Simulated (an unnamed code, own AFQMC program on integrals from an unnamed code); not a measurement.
**PtF4 (triplet): quantum Monte Carlo beside coupled cluster at distance Pt1–F2 = 5.093 Å, def2-SVP**

Aim: compute PtF4 (triplet) with auxiliary-field quantum Monte Carlo on the same integrals as coupled cluster, and set the energies side by side.

Computed with the unnamed code, Gaussian basis, and an in-house AFQMC program on its integrals; all values are calculated. Level: def2-SVP, frozen cores.

To be run: CCSD(T) on ROHF; PBE (unrestricted); PBE0 (unrestricted); Phaseless AFQMC, CISD trial on ROHF.

1 further run of the same task is left out (it didn't finish).

**1. The system**

The geometry derives from a PBE0/def2-TZVP stationary point (not a proven minimum). One bond is set to the value named and the two fragments are kept rigid. No spin-orbit coupling is included. Elements past krypton take def2 core potentials.

5 atoms, charge 0, spin multiplicity 3.

Atoms are counted from 1 here; the program's logs count them from 0.

Bond lengths: Pt1–F3 1.842 Å, Pt1–F4 1.842 Å, Pt1–F5 1.842 Å. Angles: F3–Pt1–F4 180.0°, F3–Pt1–F5 92.3°, F4–Pt1–F5 87.7°.

**2. CCSD(T) on ROHF**

in.yaml

```yaml
crystal:
  periodic: [false, false, false]
  atoms:
    - {symbol: Pt, position_ang: [0.000000, 0.157835, 0.164362]}
    - {symbol: F, position_ang: [0.000000, -3.369781, -3.509134]}
    - {symbol: F, position_ang: [0.000000, 1.433388, -1.163940]}
    - {symbol: F, position_ang: [0.000000, -1.117718, 1.492664]}
    - {symbol: F, position_ang: [0.000000, 1.433388, 1.492664]}
basis:
  gaussian: {orbitals: def2-SVP}
magnetization: {spin_polarized: false, initial_magnetization: 2}
correlation: {method: ccsd_t, electrons: outside_noble_gas, hamiltonian_folder: ham}
```

Run with:

```bash
$ dft run in.yaml --threads 1 --pin off --events-out ev --progress --plain --max-ram 24576MiB --backend cuda --devices 0, --max-vram 18GiB
```

Log:

```text
Functional definition: HF
  name "HF"
  cite "Fock, Z. Phys. 61, 126 (1930) doi:10.1007/BF01340294"
  parent pbe
  exchange = exact_x
  correlation = 0
832 factors; integrals over basis functions are off by at most 7.6e-4 eV
mean field evaluation 1: about -14013.2833 eV, gradient 6.8e1 eV
mean field evaluation 2: about -14013.3057 eV, gradient 6.8e1 eV
mean field evaluation 4: about -14015.1698 eV, gradient 6.7e1 eV
mean field evaluation 8: about -14018.5466 eV, gradient 4.8e1 eV
mean field evaluation 16: about -14031.9203 eV, gradient 7.3e-2 eV
mean field evaluation 32: about -14029.0031 eV, gradient 1.6e1 eV
mean field evaluation 64: about -14028.5341 eV, gradient 1.4e-1 eV
mean field evaluation 96: about -14028.5325 eV, gradient 6.7e-3 eV
mean field evaluation 128: about -14031.9439 eV, gradient 8.1e-3 eV
mean field evaluation 160: about -14031.9448 eV, gradient 3.5e-2 eV
mean field evaluation 192: about -14031.7995 eV, gradient 1.9e0 eV
mean field evaluation 224: about -14031.0516 eV, gradient 2.9e0 eV
mean field evaluation 256: about -14031.9427 eV, gradient 1.1e-3 eV
mean field evaluation 288: about -14031.9452 eV, gradient 1.7e-3 eV
mean field evaluation 320: about -14025.2018 eV, gradient 1.0e1 eV
mean field evaluation 352: about -14031.1445 eV, gradient 2.0e-3 eV
mean field evaluation 384: about -14031.6373 eV, gradient 1.3e-1 eV
mean field evaluation 416: about -14029.0262 eV, gradient 3.1e0 eV
mean field evaluation 448: about -14025.8904 eV, gradient 1.1e0 eV
mean field evaluation 480: about -14028.5325 eV, gradient 3.1e-3 eV
mean field evaluation 512: about -14031.9427 eV, gradient 3.7e-3 eV
mean field evaluation 544: about -14031.9354 eV, gradient 3.4e-2 eV
mean field evaluation 576: about -14031.9331 eV, gradient 2.7e-2 eV
mean field evaluation 608: about -14031.3148 eV, gradient 5.8e-1 eV
mean field evaluation 640: about -14031.3104 eV, gradient 1.3e-1 eV
mean field evaluation 672: about -14031.2959 eV, gradient 8.1e-1 eV
mean field evaluation 704: about -14031.6368 eV, gradient 1.8e-1 eV
mean field evaluation 736: about -14031.6295 eV, gradient 4.6e-2 eV
mean field evaluation 768: about -14031.6421 eV, gradient 2.6e-4 eV
mean field evaluation 800: about -14031.6405 eV, gradient 8.4e-1 eV
mean field evaluation 832: about -14031.1424 eV, gradient 1.3e-1 eV
mean field evaluation 864: about -14031.1424 eV, gradient 1.3e-1 eV
mean field evaluation 896: about -14031.1311 eV, gradient 2.9e-2 eV
mean field evaluation 928: about -14027.9411 eV, gradient 1.6e1 eV
mean field evaluation 960: about -14028.5531 eV, gradient 2.4e-1 eV
mean field evaluation 992: about -14028.3909 eV, gradient 4.5e0 eV
mean field evaluation 1024: about -14028.5286 eV, gradient 2.5e0 eV
mean field evaluation 1056: about -14028.5764 eV, gradient 4.4e-1 eV
mean field evaluation 1088: about -14028.5486 eV, gradient 2.7e-1 eV
mean field evaluation 1120: about -14031.2890 eV, gradient 1.2e-1 eV
mean field -14031.94518219 eV, -515.6644742515 hartree, gradient 2.7e-6 eV, S^2 2.000000; 22 other end points of the search recorded, 0 dependent functions left out
mean field evaluation 1152: about -14032.1206 eV, gradient 9.3e-1 eV
mean field evaluation 1184: about -14032.1413 eV, gradient 9.3e-1 eV
mean field evaluation 1216: about -14032.1456 eV, gradient 7.5e-3 eV
mean field evaluation 1248: about -14031.5065 eV, gradient 1.3e0 eV
mean field evaluation 1280: about -14031.3696 eV, gradient 2.5e-1 eV
mean field evaluation 1312: about -14032.1354 eV, gradient 1.3e-1 eV
mean field evaluation 1344: about -14032.1454 eV, gradient 2.9e-2 eV
determinant -14031.94518219 eV, -515.6644742515 hartree, with singles and doubles -14058.08577217 eV, -516.6251232145 hartree
determinant -14031.94268238 eV, -515.6643823851 hartree, with singles and doubles -14058.08397551 eV, -516.6250571884 hartree
determinant -14031.64212856 eV, -515.6533372360 hartree, with singles and doubles -14057.21556906 eV, -516.5931438400 hartree
determinant -14031.63880591 eV, -515.6532151309 hartree, with singles and doubles -14057.21269293 eV, -516.5930381440 hartree
determinant -14031.31817078 eV, -515.6414320070 hartree, with singles and doubles -14057.66713629 eV, -516.6097386295 hartree
determinant -14031.31584629 eV, -515.6413465836 hartree, with singles and doubles -14057.66549536 eV, -516.6096783266 hartree
determinant -14031.14450473 eV, -515.6350498974 hartree, with singles and doubles -14056.97400120 eV, -516.5842663848 hartree
determinant -14031.14131970 eV, -515.6349328499 hartree, with singles and doubles -14056.97129334 eV, -516.5841668729 hartree
determinant -14028.61030511 eV, -515.5419197792 hartree, with singles and doubles -14055.33377950 eV, -516.5239893493 hartree
determinant -14028.53252829 eV, -515.5390615338 hartree, with singles and doubles -14055.03504302 eV, -516.5130109859 hartree
determinant -14031.94518219 eV, -515.6644742515 hartree, with singles and doubles -14058.09762439 eV, -516.6255587754 hartree
determinant -14031.94268238 eV, -515.6643823851 hartree, with singles and doubles -14058.09583392 eV, -516.6254929769 hartree
determinant -14031.31817078 eV, -515.6414320070 hartree, with singles and doubles -14057.68741463 eV, -516.6104838449 hartree
determinant -14031.31584629 eV, -515.6413465836 hartree, with singles and doubles -14057.68580717 eV, -516.6104247720 hartree
8 core orbitals not correlated: weight in the atoms' cores, before any rotation towards them, 0.998 or more for the frozen orbitals, at most 0.001 for the correlated occupied ones
reference -14031.94518219 eV, -515.6644742515 hartree; 20, 18 occupied and 60, 62 virtual orbitals, 832 factors
second order -25.67903245 eV of doubles, -0.10061293 eV of singles
cycle   1  -26.15244429 eV  change   -2.1e-6 eV  update   6.4e-6
perturbative correction -0.60325871 eV, -0.0221693486 hartree
Total energy: -14058.70088519 eV, -516.6477282011 hartree
```

It took 20 s on 1 × NVIDIA H100 80GB HBM3 with 1 thread of AMD EPYC 7R13 (Zen 3), shared host; peak host memory 2.3 GiB.

From the report: correlation -26.7557 eV; T1 0.031; largest double amplitude 0.07.

This run also writes the integrals to the folder ham.

**3. PBE (unrestricted)**

in.yaml, as its differences from that of step 2:

```diff
@@ -10,3 +10,4 @@
   gaussian: {orbitals: def2-SVP}
-magnetization: {spin_polarized: false, initial_magnetization: 2}
-correlation: {method: ccsd_t, electrons: outside_noble_gas, hamiltonian_folder: ham}
+magnetization: {spin_polarized: true, initial_magnetization: 2}
+hamiltonian: {xc: {name: PBE}}
+output: {orbitals: {seedname: orbitals}}
```

Run with:

```bash
$ dft run in.yaml --threads 1 --pin off --events-out ev --progress --plain --max-ram 8192MiB --backend cpu
```

Log:

```text
Functional definition: PBE
  name "PBE"
  cite "Perdew, Burke & Ernzerhof, Phys. Rev. Lett. 77, 3865 (1996) doi:10.1103/PhysRevLett.77.3865"
  parent pbe
  parameter kappa = 0.804
  parameter beta = 0.06672455060314922
  exchange = pbe_x(kappa = kappa, mu = beta*pi^2/3)
  correlation = pbe_c(beta = beta)
925 factors; their error is unknown
mean field evaluation 1: about -14072.0749 eV, gradient 6.1e1 eV
mean field evaluation 2: about -13682.5831 eV, gradient 1.5e2 eV
mean field evaluation 4: about -14075.3583 eV, gradient 5.6e1 eV
mean field evaluation 8: about -14080.0292 eV, gradient 3.9e1 eV
mean field evaluation 16: about -14092.2194 eV, gradient 3.6e0 eV
mean field evaluation 32: about -14092.2919 eV, gradient 1.7e-4 eV
mean field evaluation 64: about -14091.9849 eV, gradient 8.9e-6 eV
mean field evaluation 96: about -14092.2039 eV, gradient 3.0e0 eV
mean field evaluation 128: about -14092.0689 eV, gradient 5.1e-1 eV
mean field evaluation 160: about -14089.9481 eV, gradient 1.5e1 eV
mean field evaluation 192: about -14090.8195 eV, gradient 9.1e0 eV
mean field evaluation 224: about -14091.7431 eV, gradient 8.2e0 eV
mean field -14092.29189634 eV, -517.8821750918 hartree, gradient 1.5e-6 eV, S^2 2.002477; 10 other end points of the search recorded, 0 dependent functions left out
reference -14092.29194689 eV, -517.8821769498 hartree; 28, 26 occupied and 60, 62 virtual orbitals, 925 factors
Total energy: -14092.29194689 eV, -517.8821769498 hartree
```

Wall time 41 s (1 thread of AMD EPYC 7R13 (Zen 3), shared host); peak memory 2.3 GiB.

From the report: ⟨S²⟩ of the determinant 2.002 (pure triplet: 2.00).

**4. PBE0 (unrestricted)**

in.yaml, as its differences from that of step 3:

```diff
@@ -11,3 +11,3 @@
 magnetization: {spin_polarized: true, initial_magnetization: 2}
-hamiltonian: {xc: {name: PBE}}
+hamiltonian: {xc: {name: PBE0}}
 output: {orbitals: {seedname: orbitals}}
```

The command is unchanged.

Log:

```text
Functional definition: PBE0
  name "PBE0"
  cite "Adamo & Barone, J. Chem. Phys. 110, 6158 (1999) doi:10.1063/1.478522"
  cite "Perdew, Burke & Ernzerhof, Phys. Rev. Lett. 77, 3865 (1996) doi:10.1103/PhysRevLett.77.3865"
  parent pbe
  parameter a = 0.25
  parameter kappa = 0.804
  parameter beta = 0.06672455060314922
  exchange = (1 - a)*pbe_x(kappa = kappa, mu = beta*pi^2/3) + a*exact_x
  correlation = pbe_c(beta = beta)
832 factors; integrals over basis functions are off by at most 7.6e-4 eV
mean field evaluation 1: about -14071.1605 eV, gradient 5.6e1 eV
mean field evaluation 2: about -13694.8831 eV, gradient 1.4e2 eV
mean field evaluation 4: about -14077.4603 eV, gradient 4.1e1 eV
mean field evaluation 8: about -14077.6400 eV, gradient 4.0e1 eV
mean field evaluation 16: about -14089.0828 eV, gradient 5.0e-1 eV
mean field evaluation 32: about -14089.1010 eV, gradient 1.1e-4 eV
mean field evaluation 64: about -14061.3947 eV, gradient 8.4e1 eV
mean field evaluation 96: about -14090.2516 eV, gradient 6.3e-3 eV
mean field evaluation 128: about -14087.7824 eV, gradient 8.8e0 eV
mean field evaluation 160: about -14063.0500 eV, gradient 6.8e1 eV
mean field evaluation 192: about -13834.7379 eV, gradient 1.2e2 eV
mean field evaluation 224: about -14090.2410 eV, gradient 4.5e-2 eV
mean field -14090.25156869 eV, -517.8071944338 hartree, gradient 2.5e-6 eV, S^2 2.005129; 11 other end points of the search recorded, 0 dependent functions left out
reference -14090.25160672 eV, -517.8071958316 hartree; 28, 26 occupied and 60, 62 virtual orbitals, 832 factors
Total energy: -14090.25160672 eV, -517.8071958316 hartree
```

Run time: 55 s. Hardware: 1 thread of AMD EPYC 7R13 (Zen 3), shared host; peak memory 2.3 GiB.

From the report: ⟨S²⟩ of the determinant 2.005 (pure triplet: 2.00).

**5. Phaseless AFQMC, CISD trial on ROHF**

It reads the integrals that the CCSD(T) run on this determinant wrote.

Run with:

```bash
$ afqmc ham --method phaseless --trial cisd --walkers 1700 --populations 20 --least-time 60 --time-step 0.005 --steps-per-block 50 --equilibration-blocks 40 --max-blocks 4000 --target-error 0.00074 --factor-cut 1e-05 --start spin_pure --seed 3032 --release-times 0.24,0.48,0.8,1.2 --release-step 0.04 --release-every 5 --taylor-order 6
```

Log:

```text
orbitals 80  electrons 20 18  factors 622 of 832
reference energy -515.66447425 Eh
CCSD correlation -0.96108493 Eh in 22 cycles, weight of the determinant in the CISD state 0.7552
energy of the start -516.625569 Eh
 block  time / (1/Eh)  mean weight  energy / Eh
     1     0.250  0.9991  -516.594895
     2     0.500  1.0005  -516.621373
     3     0.750  0.9997  -516.628588
     4     1.000  0.9995  -516.638941
     5     1.250  1.0005  -516.635459
     6     1.500  0.9993  -516.638077
     7     1.750  1.0008  -516.650134
     8     2.000  0.9991  -516.645344
     9     2.250  0.9998  -516.646879
    10     2.500  1.0008  -516.650451
    17     4.250  0.9995  -516.650663
    25     6.250  1.0014  -516.648544
    33     8.250  1.0001  -516.646659
    41    10.250  0.9989  -516.647372
    49    12.250  0.9989  -516.651670
    57    14.250  0.9998  -516.644346
    65    16.250  0.9998  -516.667203
    73    18.250  0.9997  -516.642918
    81    20.250  1.0007  -516.650153
    89    22.250  1.0008  -516.649285
    97    24.250  0.9995  -516.648087
   105    26.250  1.0008  -516.653482
   113    28.250  0.9992  -516.644522
   121    30.250  0.9995  -516.654654
   129    32.250  0.9997  -516.650096
   137    34.250  1.0004  -516.647620
   145    36.250  0.9997  -516.650700
   153    38.250  0.9999  -516.649151
   161    40.250  1.0000  -516.650459
   169    42.250  1.0004  -516.656199
   177    44.250  1.0012  -516.650498
   185    46.250  0.9997  -516.647926
   193    48.250  0.9996  -516.647437
   201    50.250  0.9999  -516.654840
   209    52.250  0.9987  -516.649013
   217    54.250  1.0004  -516.648788
   225    56.250  1.0000  -516.645291
   233    58.250  0.9999  -516.649170
   241    60.250  0.9992  -516.644726
   249    62.250  1.0007  -516.646222
   257    64.250  1.0001  -516.645565
   265    66.250  1.0007  -516.654325
   273    68.250  0.9995  -516.646828
   281    70.250  1.0005  -516.644670
   289    72.250  1.0006  -516.642016
   297    74.250  1.0004  -516.646602
   305    76.250  1.0008  -516.645366
   313    78.250  0.9999  -516.649817
   321    80.250  1.0005  -516.652309
   329    82.250  0.9978  -516.648641
error from the spread of 20 populations
released: time / (1/Eh)  energy / Eh  error  mean overlap
  0.24  -516.651864  0.000774  0.9896
  0.48  -516.652502  0.000656  0.9861
  0.80  -516.655093  0.001186  0.9709
  1.20  -516.650516  0.001642  0.9826
energy -516.649305 +/- 0.000518 Eh
```

Energy -14058.7438 ± 0.0141 eV. Caveats: constraint bias not in the error.

**6. All levels side by side**

On the ROHF determinant, counted from CCSD(T) (a yardstick, not exact):

| level | energy (eV) | from CCSD(T) (kcal/mol) | statistical error (kcal/mol) |
| --- | --- | --- | --- |
| HF | -14031.9452 | +617.00 |  |
| MP2 | -14057.7248 | +22.51 |  |
| CCSD | -14058.0976 | +13.91 |  |
| CCSD(T) | -14058.7009 | 0.00 |  |
| Phaseless AFQMC, CISD trial, step 0.005, 1700 walkers | -14058.7438 | -0.99 | 0.32 |

The functionals' totals stand on their own zeros and serve differences with other points: PBE -14092.292 eV; PBE0 -14090.252 eV.

**7. Outcome**

```
                                        quantity                  value
Phaseless AFQMC, CISD trial on ROHF from CCSD(T)  -0.99 ± 0.32 kcal/mol
```

What this shows: On ROHF the phaseless walk with the CISD trial lies -0.99 kcal/mol from CCSD(T), 3 times its error bar. Error bars are statistical and leave out the constraint, the time step and what remains of the start. Pt carries a core potential, and spin-orbit coupling is left out.
